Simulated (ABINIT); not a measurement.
# CrB2Mo (Amm2) in ABINIT: Hubbard U by linear response with LDA+U

Aim: the Hubbard U by linear response of CrB2Mo with LDA+U.

Program: ABINIT 10.8.3 (patched build). These are calculated values, not measurements. Logs are shortened: lines on timing, memory, paths and dates and some standing lists are left out, and cuts for length are marked. The log counts tension as positive stress, the text compression.

### Step 1. Starting point

The structure is orthorhombic, space group Amm2 (No. 38). Conventional cell: a = 3.010 Å, b = 3.062 Å, c = 8.232 Å, α = 90.00°, β = 90.00°, γ = 90.00°. Cr (site symmetry mm2) has 7 B at 2.23 to 2.50 Å as nearest neighbours. Around Mo (site symmetry mm2) lie 7 B at 2.28 to 2.36 Å. Around B (site symmetry mm2) lie 2 B at 1.81 Å. B (site symmetry mm2) is surrounded by 2 B at 1.81 Å.

The cell comes from a database or a generator and needn't be the stable form of this composition.

### Step 2. Hubbard U by linear response, LDA+U, collinear spin, ferromagnetic start

run.abi reads:

```
ndtset 3

pp_dirpath "./"
pseudos "Cr.LDA_PW-JTH.xml, Mo.LDA_PW-JTH.xml, B.LDA_PW-JTH.xml"

acell 5.6880642968 8.2987394307 8.2987394307
rprim
     1.0000000000     0.0000000000     0.0000000000
     0.0000000000     0.3485753570     0.9372807586
     0.0000000000    -0.3485753570     0.9372807586
ntypat 3
znucl 24 42 5
natom 4
typat 1 2 3 3
chkprim 0
chksymtnons 0
tolsym 1.0e-6
xred
            1/2   0.1404300000   0.1404300000
            0.0   0.8511770000   0.8511770000
            1/2   0.4436430000   0.4436430000
            0.0   0.5647500000   0.5647500000

ecut 462.593566 eV
pawecutdg 34.0

kptopt 2
ngkpt 4 4 4
nshiftk 1
shiftk 0.0 0.0 0.0

ixc 7

nband 22
occopt 3
tsmear 0.05 eV

nsppol 2
spinat
     0.0000000000     0.0000000000     3.0000000000
     0.0000000000     0.0000000000     1.0000000000
     0.0000000000     0.0000000000     0.0000000000
     0.0000000000     0.0000000000     0.0000000000
nsym 1

usepawu 1
lpawu 2 -1 -1
upawu 4.0 0.0 0.0 eV
jpawu 0.0 0.0 0.0 eV
dmatpuopt 3

nstep 120
tolvrs 1.0e-9

prteig 0
prtebands 0
prtden 0
prtwf 0

irdwfk 1
macro_uj 1
pawujat 1
pawujv1 -0.1 eV
pawujv2 0.05 eV
pawujv3 0.1 eV
```

gs.abi reads:

```
pp_dirpath "./"
pseudos "Cr.LDA_PW-JTH.xml, Mo.LDA_PW-JTH.xml, B.LDA_PW-JTH.xml"

acell 5.6880642968 8.2987394307 8.2987394307
rprim
     1.0000000000     0.0000000000     0.0000000000
     0.0000000000     0.3485753570     0.9372807586
     0.0000000000    -0.3485753570     0.9372807586
ntypat 3
znucl 24 42 5
natom 4
typat 1 2 3 3
chkprim 0
chksymtnons 0
tolsym 1.0e-6
xred
            1/2   0.1404300000   0.1404300000
            0.0   0.8511770000   0.8511770000
            1/2   0.4436430000   0.4436430000
            0.0   0.5647500000   0.5647500000

ecut 462.593566 eV
pawecutdg 34.0

kptopt 2
ngkpt 4 4 4
nshiftk 1
shiftk 0.0 0.0 0.0

ixc 7

nband 22
occopt 3
tsmear 0.05 eV

nsppol 2
spinat
     0.0000000000     0.0000000000     3.0000000000
     0.0000000000     0.0000000000     1.0000000000
     0.0000000000     0.0000000000     0.0000000000
     0.0000000000     0.0000000000     0.0000000000
nsym 1

usepawu 1
lpawu 2 -1 -1
upawu 4.0 0.0 0.0 eV
jpawu 0.0 0.0 0.0 eV
dmatpuopt 3

nstep 120
tolvrs 1.0e-9

prteig 0
prtebands 0
prtden 0
```

Potentials or basis: JTH PAW LDA v2.0.

Run with:

```
$ abinit gs.abi > log 2>&1
$ ln -s gso_WFK runi_DS1_WFK
$ ln -s gso_WFK runi_DS2_WFK
$ ln -s gso_WFK runi_DS3_WFK
$ abinit run.abi > log 2>&1
$ lruj runo_DS1_LRUJ.nc runo_DS2_LRUJ.nc runo_DS3_LRUJ.nc > lruj.log 2>&1
```

run.abo:

```text
.Version 10.8.3 of ABINIT
 DATASET    1 : space group P1 (#  1); Bravais aP (primitive triclinic)
================================================================================
 Values of the parameters that define the memory need for DATASET  1.
     intxc =       0    ionmov =       0      iscf =      17    lmnmax =      18
     lnmax =       6     mgfft =      32  mpssoang =       3    mqgrid =    3001
     natom =       4  nloc_mem =       2    nspden =       2   nspinor =       1
    nsppol =       2      nsym =       1    n1xccc =       1    ntypat =       3
    occopt =       3   xclevel =       1
       mpw =         870          nfft =       24576          nkpt =          36
 PAW method is used; the additional fine FFT grid is defined by:
   mgfftf=        45    nfftf =     60750
================================================================================
================================================================================
[... 15 lines left out ...]
 DATASET    3 : space group P1 (#  1); Bravais aP (primitive triclinic)
================================================================================
 Values of the parameters that define the memory need for DATASET  3.
     intxc =       0    ionmov =       0      iscf =      17    lmnmax =      18
     lnmax =       6     mgfft =      32  mpssoang =       3    mqgrid =    3001
     natom =       4  nloc_mem =       2    nspden =       2   nspinor =       1
    nsppol =       2      nsym =       1    n1xccc =       1    ntypat =       3
    occopt =       3   xclevel =       1
       mpw =         870          nfft =       24576          nkpt =          36
 PAW method is used; the additional fine FFT grid is defined by:
   mgfftf=        45    nfftf =     60750
================================================================================
================================================================================

--------------------------------------------------------------------------------
------------- Echo of variables that govern the present computation ------------
--------------------------------------------------------------------------------
 -outvars: echo values of preprocessed input variables --------
            acell      5.6880642968E+00  8.2987394307E+00  8.2987394307E+00 Bohr
              amu      5.19961000E+01  9.59400000E+01  1.08110000E+01
         atvshift1      -0.00367   -0.00367   -0.00367   -0.00367   -0.00367
                        -0.00367   -0.00367   -0.00367   -0.00367   -0.00367
                         0.00000    0.00000    0.00000    0.00000    0.00000
                         0.00000    0.00000    0.00000    0.00000    0.00000
                         0.00000    0.00000    0.00000    0.00000    0.00000
                         0.00000    0.00000    0.00000    0.00000    0.00000
                         0.00000    0.00000    0.00000    0.00000    0.00000
                         0.00000    0.00000    0.00000    0.00000    0.00000
         atvshift2       0.00184    0.00184    0.00184    0.00184    0.00184
                         0.00184    0.00184    0.00184    0.00184    0.00184
                         0.00000    0.00000    0.00000    0.00000    0.00000
                         0.00000    0.00000    0.00000    0.00000    0.00000
                         0.00000    0.00000    0.00000    0.00000    0.00000
[... 125 lines left out ...]
 basis_size (lnmax)=  6 (lmn_size= 18), orbitals=   0   0   1   1   2   2
 Spheres core radius: rc_sph= 2.20740211
 Shapefunction is SIN type: shapef(r)=[sin(pi*r/rshp)/(pi*r/rshp)]**2
 Radius for shape functions =  1.91008465
 Compensation charge density is not taken into account in XC energy/potential

- pspini: atom type   3  psp file is ./B.LDA_PW-JTH.xml
 Pseudopotential format is: paw10
 basis_size (lnmax)=  4 (lmn_size=  8), orbitals=   0   0   1   1
 Spheres core radius: rc_sph= 1.70616958
 Shapefunction is SIN type: shapef(r)=[sin(pi*r/rshp)/(pi*r/rshp)]**2
 Radius for shape functions =  1.40269776
 Compensation charge density is not taken into account in XC energy/potential

   2.10226991E+03                                ecore*ucvol(ha*bohr**3)
--------------------------------------------------------------------------------

-inwffil : will read wavefunctions from disk file runi_DS1_WFK

 ******************************************
 DFT+U Method used: FLL
 ******************************************
[... 820 lines left out ...]
-Cartesian components of stress tensor (GPa)         [Pressure=  9.8368E-01 GPa]
- sigma(1 1)= -1.65685947E+00  sigma(3 2)= -2.48989195E-07
- sigma(2 2)= -4.67089274E+00  sigma(3 1)=  9.56616490E-08
- sigma(3 3)=  3.37672225E+00  sigma(2 1)= -4.10888567E-07

== END DATASET(S) ==============================================================
================================================================================

 -outvars: echo values of variables after computation  --------
            acell      5.6880642968E+00  8.2987394307E+00  8.2987394307E+00 Bohr
           etotal1    -1.6226694845E+02
           etotal2    -1.6224624132E+02
           etotal3    -1.6223935809E+02
            fcart1     1.6789035766E-09 -8.2593426729E-10  6.1300447155E-03
                      -1.2840811383E-09  2.0480501438E-10  8.1901261792E-03
                      -4.9234682000E-10  3.6255126719E-10 -6.6096182071E-03
                       9.7524381789E-11  2.5857798572E-10 -7.7105526876E-03
            fcart2     6.5450066553E-10  1.6252210847E-08  6.2966695473E-03
                       8.6246201921E-10 -6.1680662268E-09  8.1995909089E-03
                      -5.7301775312E-10 -5.1491408427E-09 -6.6623668621E-03
                      -9.4394493162E-10 -4.9350037777E-09 -7.8338935941E-03
            fcart3     7.5149643691E-10  1.8837314844E-08  6.3519701987E-03
                       3.3678146784E-10 -7.1264627102E-09  8.2016872754E-03
                      -5.3785663298E-10 -5.9408844841E-09 -6.6787744300E-03
                      -5.5042127177E-10 -5.7699676494E-09 -7.8748830441E-03
            rprim      1.0000000000E+00  0.0000000000E+00  0.0000000000E+00
                       0.0000000000E+00  3.4857535700E-01  9.3728075860E-01
                       0.0000000000E+00 -3.4857535700E-01  9.3728075860E-01
           strten1    -4.3914832251E-05 -1.4149497288E-04  1.2543678142E-04
                       3.6345925015E-11  8.5962122644E-12 -1.5272504231E-11
           strten2    -5.3199371445E-05 -1.5442831414E-04  1.1745692343E-04
                      -1.4808199292E-11 -1.7526650450E-12 -3.1246565364E-11
           strten3    -5.6315508815E-05 -1.5876041733E-04  1.1477245647E-04
                      -8.4629707340E-12  3.2514733627E-12 -1.3965818514E-11
           xangst      1.5049969990E+00 -5.3114931014E-18  1.1560399811E+00
                       0.0000000000E+00 -8.0851421750E-17  7.0070116285E+00
                       1.5049969990E+00  1.0900868638E-16  3.6521330580E+00
                       0.0000000000E+00  4.4848859549E-17  4.6491033207E+00
             xred      5.0000000000E-01  1.4043000000E-01  1.4043000000E-01
                       0.0000000000E+00  8.5117700000E-01  8.5117700000E-01
                       5.0000000000E-01  4.4364300000E-01  4.4364300000E-01
                       0.0000000000E+00  5.6475000000E-01  5.6475000000E-01
 Calculation completed.
```

It took 2.5 min on 1 thread of AMD EPYC 9R45 (Zen 5), shared host; peak memory 0.12 GiB.

Results:

* Free energy: -4415.1327 eV
* Largest force: 0.421 eV/Å
* Band gap on the k mesh: none (metal or under the smearing width)
* Net moment: 2.23 μB per cell
* Site moments: Cr +2.42; Mo -0.16; B -0.04, -0.07 μB
* Hubbard U from linear response: 7.41 eV

Forces on the atoms (eV/Å):
```
Cr   0.000  0.000  0.321
Mo   0.000  0.000  0.421
B    0.000  0.000 -0.342
B    0.000  0.000 -0.401
```

Eigenvalues of the final occupation matrices:
```tsv
site	spin	trace	eigenvalues
atom 1	1	3.08	0.48 0.55 0.56 0.68 0.82
atom 1	2	0.67	0.09 0.10 0.15 0.16 0.17
```

Caveat: the k mesh is coarse (spacing up to 0.55 Å⁻¹), so the values aren't converged; the shifted atom has its images in every cell, so this scalar value isn't converged in cell size and belongs to these projectors alone; the cutoff is too short for stress, so the log's stress isn't used; a cell with one magnetic atom can't hold antiferromagnetic order, which such compounds often take; the U is typed as a test and isn't derived for this compound; the atomic spheres overlap. The state reached can hang on the start; a lower one may exist.
